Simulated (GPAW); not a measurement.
A run of GPAW 26.7.0 is set up as follows.

The input run.py:

```python
from ase import Atoms
from ase.calculators.mixing import SumCalculator
from ase.filters import FrechetCellFilter
from ase.io import write
from ase.optimize import BFGS
from dftd3.ase import DFTD3
from gpaw import GPAW, PW, setup_paths

setup_paths.insert(0, '.')

atoms = Atoms(['As', 'As', 'Ti', 'Ti', 'Ti', 'Ti', 'Ti', 'Ti'],
              cell=[[5.021765, 0.0, 0.0],
                    [0.0, 5.021765, 0.0],
                    [0.0, 0.0, 5.021765]],
              scaled_positions=[[0.0, 0.0, 0.0],
                                [0.5, 0.5, 0.5],
                                [0.0, 0.5, 0.75],
                                [0.0, 0.5, 0.25],
                                [0.75, 0.0, 0.5],
                                [0.25, 0.0, 0.5],
                                [0.5, 0.75, 0.0],
                                [0.5, 0.25, 0.0]],
              pbc=True)

calc = GPAW(mode=PW(600),
            xc='PBEsol',
            kpts={'size': (4, 4, 4), 'gamma': True},
            occupations={'name': 'fermi-dirac', 'width': 0.05},
            nbands=73,
            convergence={'density': 1e-05, 'forces': 0.0001},
            maxiter=150,
            txt='gpaw.txt')
atoms.calc = SumCalculator([calc, DFTD3(method='pbesol', damping='d3bj')])
opt = BFGS(FrechetCellFilter(atoms), trajectory='relax.traj', logfile='-')
done = opt.run(fmax=0.02, steps=60)
calc.write('gs.gpw')
write('result.traj', atoms)
print('Converged:', done)
print('Cell:', atoms.cell.cellpar().round(4))
print('Volume:', round(atoms.get_volume(), 4))
print(atoms.get_scaled_positions().round(5))
```

Potentials or basis: PAW data sets generated in the run's folder for this functional, pw.

Command:

```bash
$ gpaw-setup -f PBEsol As Ti
$ OMP_NUM_THREADS=1 python run.py
```

(1) Predict the relaxed cell.

(2) What does it give for the dispersion energy per atom?

Answers

(1) a = 4.876 Å, b = 4.876 Å, c = 4.876 Å, α = 90.00°, β = 90.00°, γ = 90.00°.

(2) -0.675 eV.

Caveat: the real-space grid changes only in steps as the cell moves.

Cost: the PBEsol+D3(BJ) cell relaxation behind this (8 atoms in its input) took 5.1 min on one thread of Arm Neoverse V1. The host was shared, so the time is rough.
